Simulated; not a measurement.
# SiB4Mo: one candidate of a structure search, part 2 of 3

The task: take a trial cell of SiB4Mo to zero force and stress.

DFT PBE, scalar-relativistic, plane waves, PAW.

### Step 3. A loose first relaxation

The input, input.yaml:

```yaml
crystal:
  lattice:
    - [0.0, 3.11647389, 3.11647389]
    - [3.11647389, 0.0, 3.11647389]
    - [3.11647389, 3.11647389, 0.0]
  atoms:
    - { symbol: Si, position: [0.0, 0.0, 0.0] }
    - { symbol: B, position: [0.87283224, 0.37572259, 0.37572259] }
    - { symbol: B, position: [0.37572259, 0.37572259, 0.37572259] }
    - { symbol: B, position: [0.37572259, 0.87283224, 0.37572259] }
    - { symbol: B, position: [0.37572259, 0.37572259, 0.87283224] }
    - { symbol: Mo, position: [0.75, 0.75, 0.75] }
basis:
  ecutwfc: 420
kpoints:
  mp_grid: { grid: [6, 6, 6] }
hamiltonian:
  xc: pbe
scf:
  occupations: { method: gaussian, width: 0.1 }
  lower_state_search: "off"
output:
  forces: true
  stress: true
  eigenvalues: true
relax:
  adjacent_minimum: "off"
  f_tol: 0.04
  max_steps: 70
  cell: { stress_tol: 0.4 }
```

Launch:

```sh
$ dft run input.yaml --threads 1 --pin off --max-ram 2560MiB --backend cpu --events-out ev --progress --plain --runs-dir out
```

Log:

```text
Warning: RAYON_NUM_THREADS=1 ignored (pool sized by the plan → 1); use --threads N
Engine: dft, aarch64-unknown-linux-gnu
Pseudopotentials: kind: paw
Pseudopotential: Si, paw, valence charge 4, recommended cutoff 420 eV (normal), Si.paw
Pseudopotential: B, paw, valence charge 3, recommended cutoff 420 eV (normal), B.paw
Pseudopotential: Mo, paw, valence charge 14, recommended cutoff 420 eV (normal), Mo.paw
Functional definition: PBE
  parameter kappa = 0.804
  parameter beta = 0.06672455060314922
  exchange = pbe_x(kappa = kappa, mu = beta*pi^2/3)
  correlation = pbe_c(beta = beta)
Crystal: 6 atoms, lattice volume = 60.537 Å³
Basis set: ecut = 420 eV, 1243 PW (Γ), exchange–correlation on 60×60×60 points (8 copies of the dense FFT grid, shifted against one another)
Bands: 21, of which v1, the nominal top of the filled ones, is band 15 counted from 1 (14 counted from 0)
Symmetry: 24 space group operations
Space group: F-43m (ITA 216), of the structure as read, at distance tolerance 3.9e-5 Å
k-points: 16 of 216 (time reversal used)
Non-local potential: Si, projectors of the file, l = 0: 2, l = 1: 2, l = 2: 2
Non-local potential: B, projectors of the file, l = 0: 2, l = 1: 2, l = 2: 1
Non-local potential: Mo, projectors of the file, l = 0: 3, l = 1: 2, l = 2: 2, l = 3: 1
PAW form: soft (Blöchl's): semilocal exchange-correlation on the pseudo side does not see the compensation charge
PAW one-centre angular grid: Si, 110 points (default); XC on 64 Gauss nodes
PAW one-centre angular grid: B, 110 points (default); XC on 64 Gauss nodes
PAW one-centre angular grid: Mo, 590 points (default); XC on 64 Gauss nodes
Initial density: superposition of atomic densities (neutral atoms: chi_scale 0, normalization atom), corrected by the library's trained network
Initial wavefunctions: pseudopotential atomic-orbital guess
Functional: x = pbe(κ = 0.804, μ = 0.2195149727645171), c = pbe(β = 0.06672455060314922)
SCF iter   1: F=—  HF=-6210.920167 eV  |F-HF|=—  |Δ(HF+E_count)|=         —  Δρ=6.58e-3  dr2=2.66e-2  ethr=1.77e-3  ⟨swp⟩=5.4  Hψ=1552  notcnv=0
preconditioner: auto → Kerker (q_TF=auto, 2.427 Å⁻¹)  [metal: Δε(μ)=0.052 eV  Ē_g=7.925 eV  σ=0.100 eV  W_gap=0.29  n_scr=14 (ndim 8)  ℏωp=22.4 eV  f_vac=0.000  D(μ)=3.44/eV (n_scr^D=26)]
SCF iter   2: F=—  HF=-6210.915989 eV  |F-HF|=—  |Δ(HF+E_count)|=   4.18e-3  Δρ=3.36e-3  dr2=6.11e-3  ethr=8.86e-5  ⟨swp⟩=1.0  Hψ=464  notcnv=0
SCF iter   3: F=—  HF=-6210.914373 eV  |F-HF|=—  |Δ(HF+E_count)|=   1.62e-3  Δρ=6.41e-4  dr2=2.70e-4  ethr=2.04e-5  ⟨swp⟩=2.4  Hψ=571  notcnv=0
SCF iter   4: F=—  HF=-6210.914287 eV  |F-HF|=—  |Δ(HF+E_count)|=   8.62e-5  Δρ=6.89e-5  dr2=2.72e-6  ethr=9.00e-7  ⟨swp⟩=2.1  Hψ=482  notcnv=0
SCF iter   5: F=—  HF=-6210.914275 eV  |F-HF|=—  |Δ(HF+E_count)|=   1.20e-5  Δρ=1.00e-5  dr2=4.64e-8  ethr=9.05e-9  ⟨swp⟩=2.8  Hψ=547  notcnv=0
SCF iter   6: F=-6210.914275 eV  HF=-6210.914275 eV  |F-HF|=2.46e-10  |Δ(HF+E_count)|=   4.76e-9  Δρ=1.27e-6  dr2=7.69e-10  ethr=1.55e-10  ⟨swp⟩=4.6  Hψ=1313  notcnv=0
SCF 1 converged in 6 iterations: F = -6210.914275 eV  dr2 = 7.69e-10
relax step   1: F+E_penalty+E_count = -6210.91427483 eV  Δ(F+E_penalty+E_count) = +0.000e0 eV  max|allowed force component| = 1.307e-1 eV/Å  Δτ_max = 0.0000 Å  P = -31.525 GPa  Ω = 60.537 Å³  (6 SCF iters, dr2 threshold 1.00e-7 eV, accepted)
Crystal: 6 atoms, lattice volume = 51.942 Å³
Basis set: ecut = 420 eV, 965 PW (Γ), exchange–correlation on 60×60×60 points (8 copies of the dense FFT grid, shifted against one another)
Initial density: handed on by an earlier stage of this run
Initial wavefunctions: those handed on with the density
iter 1 solved again at ethr=8.92e-4 eV; its pass at ethr=3.10e-3 eV (dr2=2.67e-1 eV) is discarded
SCF iter   1: F=—  HF=-6212.115346 eV  |F-HF|=—  |Δ(HF+E_count)|=         —  Δρ=1.54e-2  dr2=2.68e-1  ethr=8.92e-4  ⟨swp⟩=1.0  Hψ=2210  notcnv=0
preconditioner: auto → none  [insulator: Δε(μ)=0.108 eV  Ē_g=9.143 eV  σ=0.100 eV  W_gap=0.56  n_scr=14 (ndim 8)  ℏωp=24.2 eV  f_vac=0.000  D(μ)=2.52/eV (n_scr^D=14)  ε∞_Penn≈8.0]
SCF iter   2: F=—  HF=-6212.062538 eV  |F-HF|=—  |Δ(HF+E_count)|=   5.28e-2  Δρ=4.75e-3  dr2=1.83e-2  ethr=8.92e-4  ⟨swp⟩=2.7  Hψ=543  notcnv=0
SCF iter   3: F=—  HF=-6212.058914 eV  |F-HF|=—  |Δ(HF+E_count)|=   3.62e-3  Δρ=9.54e-4  dr2=2.31e-4  ethr=6.12e-5  ⟨swp⟩=2.0  Hψ=408  notcnv=0
SCF iter   4: F=—  HF=-6212.058916 eV  |F-HF|=—  |Δ(HF+E_count)|=   1.54e-6  Δρ=1.90e-4  dr2=2.00e-5  ethr=7.68e-7  ⟨swp⟩=2.3  Hψ=524  notcnv=0
iter 5 did not close the SCF: its close was put off for the readings that it lacked (scf_convergence_deferred on its scf_iter line)
SCF iter   5: F=-6212.058912 eV  HF=-6212.058913 eV  |F-HF|=1.57e-7  |Δ(HF+E_count)|=   3.21e-6  Δρ=4.18e-5  dr2=5.02e-7  ethr=6.68e-8  ⟨swp⟩=2.0  Hψ=483  notcnv=0
SCF iter   6: F=-6212.058913 eV  HF=-6212.058913 eV  |F-HF|=5.88e-9  |Δ(HF+E_count)|=   3.16e-8  Δρ=7.64e-6  dr2=1.58e-8  ethr=1.67e-9  ⟨swp⟩=2.9  Hψ=1298  notcnv=0
SCF 2 converged in 6 iterations: F = -6212.058913 eV  dr2 = 1.58e-8
relax step   2: F+E_penalty+E_count = -6212.05891255 eV  Δ(F+E_penalty+E_count) = -1.145e0 eV  max|allowed force component| = 1.216e-1 eV/Å  Δτ_max = 0.0042 Å  P = -6.742 GPa  Ω = 51.942 Å³  energy of the carried Pulay correction = +1.013e-2 eV  (6 SCF iters, dr2 threshold 6.00e-7 eV, accepted)
Crystal: 6 atoms, lattice volume = 50.001 Å³
Basis set: ecut = 420 eV, 941 PW (Γ), exchange–correlation on 60×60×60 points (8 copies of the dense FFT grid, shifted against one another)
iter 1 solved again at ethr=7.96e-5 eV; its pass at ethr=3.10e-3 eV (dr2=2.39e-2 eV) is discarded
SCF iter   1: F=—  HF=-6212.100643 eV  |F-HF|=—  |Δ(HF+E_count)|=         —  Δρ=4.62e-3  dr2=2.29e-2  ethr=7.96e-5  ⟨swp⟩=1.0  Hψ=1923  notcnv=0
preconditioner: auto → Kerker (q_TF=auto, 2.506 Å⁻¹)  [metal: Δε(μ)=0.027 eV  Ē_g=9.435 eV  σ=0.100 eV  W_gap=0.15  n_scr=14 (ndim 8)  ℏωp=24.6 eV  f_vac=0.000  D(μ)=2.58/eV (n_scr^D=26)]
SCF iter   2: F=—  HF=-6212.095889 eV  |F-HF|=—  |Δ(HF+E_count)|=   4.75e-3  Δρ=2.01e-3  dr2=3.22e-3  ethr=7.63e-5  ⟨swp⟩=2.2  Hψ=403  notcnv=0
SCF iter   3: F=—  HF=-6212.094982 eV  |F-HF|=—  |Δ(HF+E_count)|=   9.07e-4  Δρ=7.82e-4  dr2=5.61e-4  ethr=1.07e-5  ⟨swp⟩=2.2  Hψ=471  notcnv=0
SCF iter   4: F=—  HF=-6212.094797 eV  |F-HF|=—  |Δ(HF+E_count)|=   1.85e-4  Δρ=1.19e-4  dr2=6.49e-6  ethr=1.87e-6  ⟨swp⟩=2.0  Hψ=488  notcnv=0
SCF iter   5: F=-6212.094796 eV  HF=-6212.094796 eV  |F-HF|=7.38e-8  |Δ(HF+E_count)|=   1.52e-6  Δρ=1.78e-5  dr2=1.17e-7  ethr=2.00e-9  ⟨swp⟩=6.6  Hψ=1603  notcnv=0
SCF 3 converged in 5 iterations: F = -6212.094796 eV  dr2 = 1.17e-7
relax step   3: F+E_penalty+E_count = -6212.09479568 eV  Δ(F+E_penalty+E_count) = -3.588e-2 eV  max|allowed force component| = 1.140e-1 eV/Å  Δτ_max = 0.0101 Å  P = +2.847 GPa  Ω = 50.001 Å³  energy of the carried Pulay correction = +1.264e-2 eV  (5 SCF iters, dr2 threshold 6.00e-7 eV, accepted)
Crystal: 6 atoms, lattice volume = 50.453 Å³
iter 1 solved again at ethr=2.34e-5 eV; its pass at ethr=3.10e-3 eV (dr2=7.02e-3 eV) is discarded
SCF iter   1: F=—  HF=-6212.113848 eV  |F-HF|=—  |Δ(HF+E_count)|=         —  Δρ=2.67e-3  dr2=6.87e-3  ethr=2.34e-5  ⟨swp⟩=1.3  Hψ=1641  notcnv=0
preconditioner: auto → Kerker (q_TF=auto, 2.502 Å⁻¹)  [metal: Δε(μ)=0.018 eV  Ē_g=9.355 eV  σ=0.100 eV  W_gap=0.10  n_scr=14 (ndim 8)  ℏωp=24.5 eV  f_vac=0.000  D(μ)=2.56/eV (n_scr^D=26)]
SCF iter   2: F=—  HF=-6212.112329 eV  |F-HF|=—  |Δ(HF+E_count)|=   1.52e-3  Δρ=1.49e-3  dr2=2.06e-3  ethr=2.29e-5  ⟨swp⟩=1.0  Hψ=336  notcnv=0
SCF iter   3: F=—  HF=-6212.111590 eV  |F-HF|=—  |Δ(HF+E_count)|=   7.38e-4  Δρ=5.45e-4  dr2=3.12e-4  ethr=6.87e-6  ⟨swp⟩=2.0  Hψ=473  notcnv=0
SCF iter   4: F=—  HF=-6212.111522 eV  |F-HF|=—  |Δ(HF+E_count)|=   6.82e-5  Δρ=8.45e-5  dr2=1.53e-6  ethr=1.04e-6  ⟨swp⟩=2.3  Hψ=445  notcnv=0
SCF iter   5: F=-6212.111523 eV  HF=-6212.111523 eV  |F-HF|=1.03e-8  |Δ(HF+E_count)|=   4.26e-7  Δρ=1.11e-5  dr2=3.61e-8  ethr=2.00e-9  ⟨swp⟩=5.6  Hψ=1459  notcnv=0
SCF 4 converged in 5 iterations: F = -6212.111523 eV  dr2 = 3.61e-8
relax step   4: F+E_penalty+E_count = -6212.11152263 eV  Δ(F+E_penalty+E_count) = -1.673e-2 eV  max|allowed force component| = 1.379e-1 eV/Å  Δτ_max = 0.0152 Å  P = +0.684 GPa  Ω = 50.453 Å³  energy of the carried Pulay correction = +1.205e-2 eV  (5 SCF iters, dr2 threshold 6.00e-7 eV, accepted)
Crystal: 6 atoms, lattice volume = 53.476 Å³
Basis set: ecut = 420 eV, 1037 PW (Γ), exchange–correlation on 60×60×60 points (8 copies of the dense FFT grid, shifted against one another)
SCF iter   1: F=—  HF=-6212.457731 eV  |F-HF|=—  |Δ(HF+E_count)|=         —  Δρ=3.64e-2  dr2=1.42e0  ethr=3.10e-3  ⟨swp⟩=5.9  Hψ=1787  notcnv=0
preconditioner: auto → Kerker (q_TF=auto, 2.478 Å⁻¹)  [metal: Δε(μ)=0.018 eV  Ē_g=9.112 eV  σ=0.100 eV  W_gap=0.10  n_scr=14 (ndim 8)  ℏωp=23.8 eV  f_vac=0.000  D(μ)=3.35/eV (n_scr^D=26)]
SCF iter   2: F=—  HF=-6212.160002 eV  |F-HF|=—  |Δ(HF+E_count)|=   2.98e-1  Δρ=2.21e-2  dr2=5.38e-1  ethr=3.10e-3  ⟨swp⟩=1.5  Hψ=488  notcnv=0  defer=5
SCF iter   3: F=—  HF=-6211.975232 eV  |F-HF|=—  |Δ(HF+E_count)|=   1.85e-1  Δρ=2.02e-3  dr2=2.31e-3  ethr=1.79e-3  ⟨swp⟩=2.1  Hψ=572  notcnv=0  defer=11
SCF iter   4: F=—  HF=-6211.974984 eV  |F-HF|=—  |Δ(HF+E_count)|=   2.48e-4  Δρ=5.65e-4  dr2=1.38e-4  ethr=7.68e-6  ⟨swp⟩=2.2  Hψ=577  notcnv=0  defer=13
SCF iter   5: F=—  HF=-6211.974972 eV  |F-HF|=—  |Δ(HF+E_count)|=   1.21e-5  Δρ=1.01e-4  dr2=4.52e-6  ethr=4.60e-7  ⟨swp⟩=2.1  Hψ=509  notcnv=0  defer=13
SCF iter   6: F=-6211.974972 eV  HF=-6211.974972 eV  |F-HF|=1.50e-8  |Δ(HF+E_count)|=   2.39e-7  Δρ=1.21e-5  dr2=6.65e-8  ethr=2.00e-9  ⟨swp⟩=8.6  Hψ=1618  notcnv=0
SCF 5 converged in 6 iterations: F = -6211.974972 eV  dr2 = 6.65e-8
relax step   5: F+E_penalty+E_count = -6211.97497173 eV  Δ(F+E_penalty+E_count) = +1.366e-1 eV  max|allowed force component| = 8.947e-1 eV/Å  Δτ_max = 0.1989 Å  P = +0.419 GPa  Ω = 53.476 Å³  energy of the carried Pulay correction = +8.213e-3 eV  (6 SCF iters, dr2 threshold 6.00e-7 eV, rejected (line search))
Crystal: 6 atoms, lattice volume = 51.279 Å³
iter 1 solved again at ethr=1.34e-3 eV; its pass at ethr=3.10e-3 eV (dr2=4.02e-1 eV) is discarded
SCF iter   1: F=—  HF=-6212.341980 eV  |F-HF|=—  |Δ(HF+E_count)|=         —  Δρ=2.04e-2  dr2=4.03e-1  ethr=1.34e-3  ⟨swp⟩=1.0  Hψ=2120  notcnv=0
preconditioner: auto → none  [insulator: Δε(μ)=0.317 eV  Ē_g=9.202 eV  σ=0.100 eV  W_gap=0.96  n_scr=14 (ndim 8)  ℏωp=24.3 eV  f_vac=0.000  D(μ)=0.36/eV (n_scr^D=0)  ε∞_Penn≈8.0]
SCF iter   2: F=—  HF=-6212.205058 eV  |F-HF|=—  |Δ(HF+E_count)|=   1.37e-1  Δρ=5.49e-3  dr2=1.92e-2  ethr=1.34e-3  ⟨swp⟩=2.1  Hψ=585  notcnv=0
SCF iter   3: F=—  HF=-6212.201857 eV  |F-HF|=—  |Δ(HF+E_count)|=   3.20e-3  Δρ=1.75e-3  dr2=7.83e-4  ethr=6.38e-5  ⟨swp⟩=2.0  Hψ=443  notcnv=0
SCF iter   4: F=—  HF=-6212.201843 eV  |F-HF|=—  |Δ(HF+E_count)|=   1.35e-5  Δρ=4.03e-4  dr2=1.90e-5  ethr=2.61e-6  ⟨swp⟩=2.2  Hψ=497  notcnv=0
SCF iter   5: F=—  HF=-6212.201852 eV  |F-HF|=—  |Δ(HF+E_count)|=   8.69e-6  Δρ=5.02e-5  dr2=7.90e-7  ethr=6.34e-8  ⟨swp⟩=2.0  Hψ=489  notcnv=0
SCF iter   6: F=—  HF=-6212.201852 eV  |F-HF|=—  |Δ(HF+E_count)|=   5.05e-7  Δρ=6.46e-6  dr2=1.83e-8  ethr=2.63e-9  ⟨swp⟩=2.7  Hψ=549  notcnv=0
SCF iter   7: F=-6212.201852 eV  HF=-6212.201852 eV  |F-HF|=1.46e-10  |Δ(HF+E_count)|=   1.69e-9  Δρ=1.48e-6  dr2=3.93e-10  ethr=1.28e-11  ⟨swp⟩=5.3  Hψ=1273  notcnv=0
SCF 6 converged in 7 iterations: F = -6212.201852 eV  dr2 = 3.93e-10
relax step   6: F+E_penalty+E_count = -6212.20185240 eV  Δ(F+E_penalty+E_count) = -9.033e-2 eV  max|allowed force component| = 1.003e-1 eV/Å  Δτ_max = 0.0843 Å  P = -0.150 GPa  Ω = 51.279 Å³  energy of the carried Pulay correction = +1.098e-2 eV  (7 SCF iters, accepted)
Crystal: 6 atoms, lattice volume = 51.582 Å³
iter 1 solved again at ethr=5.76e-5 eV; its pass at ethr=3.10e-3 eV (dr2=1.73e-2 eV) is discarded
SCF iter   1: F=—  HF=-6212.214372 eV  |F-HF|=—  |Δ(HF+E_count)|=         —  Δρ=4.36e-3  dr2=1.85e-2  ethr=5.76e-5  ⟨swp⟩=1.0  Hψ=1655  notcnv=0
preconditioner: auto → none  [insulator: Δε(μ)=0.330 eV  Ē_g=9.225 eV  σ=0.100 eV  W_gap=0.89  n_scr=14 (ndim 8)  ℏωp=24.3 eV  f_vac=0.000  D(μ)=0.27/eV (n_scr^D=0)  ε∞_Penn≈7.9]
SCF iter   2: F=—  HF=-6212.208007 eV  |F-HF|=—  |Δ(HF+E_count)|=   6.37e-3  Δρ=1.19e-3  dr2=8.79e-4  ethr=5.76e-5  ⟨swp⟩=2.0  Hψ=482  notcnv=0
SCF iter   3: F=—  HF=-6212.207870 eV  |F-HF|=—  |Δ(HF+E_count)|=   1.37e-4  Δρ=4.02e-4  dr2=4.54e-5  ethr=2.93e-6  ⟨swp⟩=1.9  Hψ=411  notcnv=0
SCF iter   4: F=—  HF=-6212.207869 eV  |F-HF|=—  |Δ(HF+E_count)|=   1.04e-6  Δρ=8.32e-5  dr2=7.94e-7  ethr=1.51e-7  ⟨swp⟩=2.4  Hψ=507  notcnv=0
iter 5 did not close the SCF: its close was put off for the readings that it lacked (scf_convergence_deferred on its scf_iter line)
SCF iter   5: F=-6212.207869 eV  HF=-6212.207869 eV  |F-HF|=1.74e-8  |Δ(HF+E_count)|=   5.67e-7  Δρ=1.04e-5  dr2=3.58e-8  ethr=2.65e-9  ⟨swp⟩=2.0  Hψ=497  notcnv=0
SCF iter   6: F=-6212.207869 eV  HF=-6212.207869 eV  |F-HF|=2.49e-10  |Δ(HF+E_count)|=   2.14e-9  Δρ=1.32e-6  dr2=6.87e-10  ethr=1.19e-10  ⟨swp⟩=1.9  Hψ=1080  notcnv=0
SCF 7 converged in 6 iterations: F = -6212.207869 eV  dr2 = 6.87e-10
relax step   7: F+E_penalty+E_count = -6212.20786912 eV  Δ(F+E_penalty+E_count) = -6.017e-3 eV  max|allowed force component| = 2.885e-2 eV/Å  Δτ_max = 0.0248 Å  P = +0.076 GPa  Ω = 51.582 Å³  energy of the carried Pulay correction = +1.059e-2 eV  (6 SCF iters, dr2 threshold 6.00e-7 eV, accepted)
Initial wavefunctions: pseudopotential atomic-orbital guess (no wavefunctions were taken with the density)
iter 1 solved again at ethr=8.00e-8 eV; its pass at ethr=3.10e-3 eV (dr2=2.40e-5 eV) is discarded
SCF iter   1: F=—  HF=-6212.202121 eV  |F-HF|=—  |Δ(HF+E_count)|=         —  Δρ=3.00e-4  dr2=5.27e-6  ethr=8.00e-8  ⟨swp⟩=3.0  Hψ=2474  notcnv=0
preconditioner: auto → none  [insulator: Δε(μ)=0.358 eV  Ē_g=9.214 eV  σ=0.100 eV  W_gap=0.92  n_scr=14 (ndim 8)  ℏωp=24.3 eV  f_vac=0.000  D(μ)=0.27/eV (n_scr^D=0)  ε∞_Penn≈7.9]
SCF iter   2: F=—  HF=-6212.202131 eV  |F-HF|=—  |Δ(HF+E_count)|=   9.70e-6  Δρ=1.51e-4  dr2=1.21e-6  ethr=1.76e-8  ⟨swp⟩=2.0  Hψ=576  notcnv=0
SCF iter   3: F=—  HF=-6212.202141 eV  |F-HF|=—  |Δ(HF+E_count)|=   9.52e-6  Δρ=1.17e-5  dr2=1.20e-8  ethr=4.04e-9  ⟨swp⟩=2.0  Hψ=512  notcnv=0
iter 4 did not close the SCF: its close was put off for the readings that it lacked (scf_convergence_deferred on its scf_iter line)
SCF iter   4: F=-6212.202141 eV  HF=-6212.202141 eV  |F-HF|=1.82e-11  |Δ(HF+E_count)|=   3.17e-8  Δρ=1.28e-6  dr2=3.43e-10  ethr=4.02e-11  ⟨swp⟩=2.3  Hψ=524  notcnv=0
iter 5 did not close the SCF: its close was put off for the readings that it lacked (scf_convergence_deferred on its scf_iter line)
SCF iter   5: F=-6212.202141 eV  HF=-6212.202141 eV  |F-HF|=4.91e-11  |Δ(HF+E_count)|=  1.13e-10  Δρ=2.78e-7  dr2=5.87e-11  ethr=1.14e-12  ⟨swp⟩=2.1  Hψ=505  notcnv=0
SCF iter   6: F=-6212.202141 eV  HF=-6212.202141 eV  |F-HF|=0.00e0  |Δ(HF+E_count)|=  2.00e-11  Δρ=3.30e-8  dr2=1.88e-13  ethr=1.00e-12  ⟨swp⟩=2.2  Hψ=957  notcnv=0
SCF 8 converged in 6 iterations: F = -6212.202141 eV  dr2 = 1.88e-13
relax step   8: F+E_penalty+E_count = -6212.20214055 eV  Δ(F+E_penalty+E_count) = +5.729e-3 eV  max|allowed force component| = 2.959e-2 eV/Å  Δτ_max = 0.0000 Å  P = -0.067 GPa  Ω = 51.582 Å³  stress off target by 6.72e-2 GPa  SCF on the basis re-selected at this cell (its energy is not comparable with the rows above)  (6 SCF iters)
basis re-selected at this cell: Δ(F+E_penalty+E_count) = +5.729e-3 eV, ΔP = -0.143 GPa vs the last step (what re-selecting the basis moved, of the pressure what is left beyond the Pulay correction that the steps carried, after the strain that the cell walked since its last selection, with what the two solves' SCF thresholds leave and, on support functions, any second-order correction that the steps lacked; it is no measure of the basis error at this ecutwfc). This SCF's stress stands 6.72e-2 GPa from its target on what of the cell is left free (relax.cell.stress_tol is 4.00e-1 GPa) and its largest allowed force component is 2.96e-2 eV/Å (relax.f_tol is 4.00e-2 eV/Å): within both
SCF converged after 6 iterations
Free energy (F): -6212.202141 eV
Harris-Foulkes:  -6212.202141 eV  (|F-HF|=0.00e0)
Internal energy: -6212.200768 eV  (E = F + TS)
E sigma→0 (E₀):  -6212.201454 eV
Entropy (-TS):   -0.001372 eV (-0.229 meV/atom)
Fermi energy:    16.522437 eV
--- Per-component energies (eV) ---
  E_band       = 9.321163
  E_kinetic    = 681.164145
  E_local      = -1132.272427  (includes V_loc(G=0)·N_el)
  E_nonlocal   = 212.510465
  E_hartree    = 418.967103
  E_xc         = -370.916460
  E_vxc        = -433.582822  (∫ρ·V_xc dr)
  E_paw        = -4027.545555  (= ΣΔE_a)
  E_vpaw       = -156.432451  (= ΣTr[D̂ρ^β])
  E_aug_tail   = 0.000040  (compensation charges beyond the density's cutoff)
  E_ewald      = -1994.108080
  E_smearing   = -0.001372  (= −TS)
  E_closure    = -0.000000  (closes the sum)
  Σ components = -6212.202141   (vs F -6212.202141, Δ=0.00e0)
--- Forces (eV/Å), atoms counted from 1 ---
  atom   1  Si    -0.00000000    -0.00000000     0.00000000
  atom   2  B     -0.02959257     0.02959257     0.02959257
  atom   3  B     -0.02959257    -0.02959257    -0.02959257
  atom   4  B      0.02959257    -0.02959257     0.02959257
  atom   5  B      0.02959257     0.02959257    -0.02959257
  atom   6  Mo    -0.00000000    -0.00000000     0.00000000
  max |Σ_I F_I| component: 8.79e-17 eV/Å
--- Stress (GPa, compression-positive) ---
       -0.067247      -0.000000       0.000000
        0.000000      -0.067247      -0.000000
        0.000000      -0.000000      -0.067247
  P = ⅓ Tr σ = -0.0672 GPa (-0.672 kbar)
--- Band table (eV; the first three rows and the last of 16) ---
  k-point 0: bands = ["-45.0064", "-19.2378", "-19.2378", "-19.2378", "0.0580", "7.1173", "8.1464", "8.1464", "8.1464", "10.7286", "10.7286", "13.1137", "13.1137", "13.1137", "13.8085", "17.2191", "17.2191", "17.2191", "20.2893", "20.2893", "20.2893"]
  k-point 1: bands = ["-45.0060", "-19.2493", "-19.2397", "-19.2397", "0.3741", "5.9815", "8.2901", "8.2901", "8.7296", "10.3908", "10.3908", "12.8111", "13.5870", "13.5870", "14.2689", "17.0527", "17.0527", "17.2277", "19.9963", "19.9963", "20.9783"]
  k-point 2: bands = ["-45.0052", "-19.2721", "-19.2435", "-19.2435", "1.2239", "4.5192", "8.4813", "8.4813", "8.5185", "10.2506", "10.2506", "12.8378", "13.5460", "13.5460", "14.5213", "17.6398", "17.6398", "19.6466", "19.8688", "19.8688", "20.4329"]
  k-point 15: bands = ["-45.0044", "-19.2759", "-19.2624", "-19.2557", "2.5769", "4.7601", "5.2646", "6.8120", "9.2363", "11.1663", "11.5477", "12.7119", "13.8771", "15.0301", "15.5860", "16.9730", "17.9920", "18.9190", "19.0378", "20.1137", "20.2557"]
--- Relaxed structure (7 steps of the walk, 6 accepted, 1 SCFs on fresh bases) ---
  F+E_penalty+E_count = -6212.20214055 eV   max|allowed force component| = 2.959e-2 eV/Å   (the final SCF, on the basis selected at the relaxed cell)
  cell:  # Å, volume = 51.5820 Å³
    - [-7.028153209880317e-35, 2.9545370563272653, 2.9545370563272653]
    - [2.9545370563272653, 2.015745274253928e-33, 2.9545370563272653]
    - [2.9545370563272653, 2.9545370563272653, -9.650471387994568e-34]
  atoms:
    - { symbol: Si, position: [7.653665211576985e-19, 6.957877465070581e-20, -5.798231220891697e-19] }
    - { symbol: B, position: [0.834324604282674, 0.3885584652391088, 0.38855846523910886] }
    - { symbol: B, position: [0.3885584652391088, 0.3885584652391088, 0.3885584652391088] }
    - { symbol: B, position: [0.3885584652391088, 0.834324604282674, 0.38855846523910886] }
    - { symbol: B, position: [0.3885584652391088, 0.3885584652391088, 0.834324604282674] }
    - { symbol: Mo, position: [0.7500000000000001, 0.7500000000000001, 0.7500000000000001] }
```

Wall time 22 s (1 thread of Arm Neoverse V1, shared host); peak memory 0.4 GiB.

The steps of the relaxation:

| step | energy from step 1 (eV/cell) | largest force component (eV/Å) | pressure (GPa) | volume (Å³) |
| --- | --- | --- | --- | --- |
| 1 | 0.0000 | 0.1308 | -31.52 | 60.54 |
| 2 | -1.1446 | 0.1216 | -6.74 | 51.94 |
| 3 | -1.1805 | 0.1140 | 2.85 | 50.00 |
| 4 | -1.1972 | 0.1379 | 0.68 | 50.45 |
| 5 | -1.0607 | 0.8947 | 0.42 | 53.48 |
| 6 | -1.2876 | 0.1003 | -0.15 | 51.28 |
| 7 | -1.2936 | 0.0288 | 0.08 | 51.58 |
| 8 | -1.2879 | 0.0296 | -0.07 | 51.58 |

Step 1 is the start. Step 8 repeats the geometry before it on a plane-wave basis chosen anew for that cell, so its energy need not be comparable with the rows above. Step 5 was tried and not accepted.

Lengths and angles in the start's conventional setting:

|  | before | after | change |
| --- | --- | --- | --- |
| a (Å) | 6.233 | 5.909 | -5.2 % |
| b (Å) | 6.233 | 5.909 | -5.2 % |
| c (Å) | 6.233 | 5.909 | -5.2 % |
| volume (Å³/atom) | 10.09 | 8.60 | -14.8 % |
| shortest distance (Å) | 2.191 | 1.863 | -15.0 % |
| space group (0.01 Å) | F-43m | F-43m | same |

The run keeps the 24 symmetry operations of the start, so it could not have lowered the symmetry.

(Part 2 of 3 ends here.)
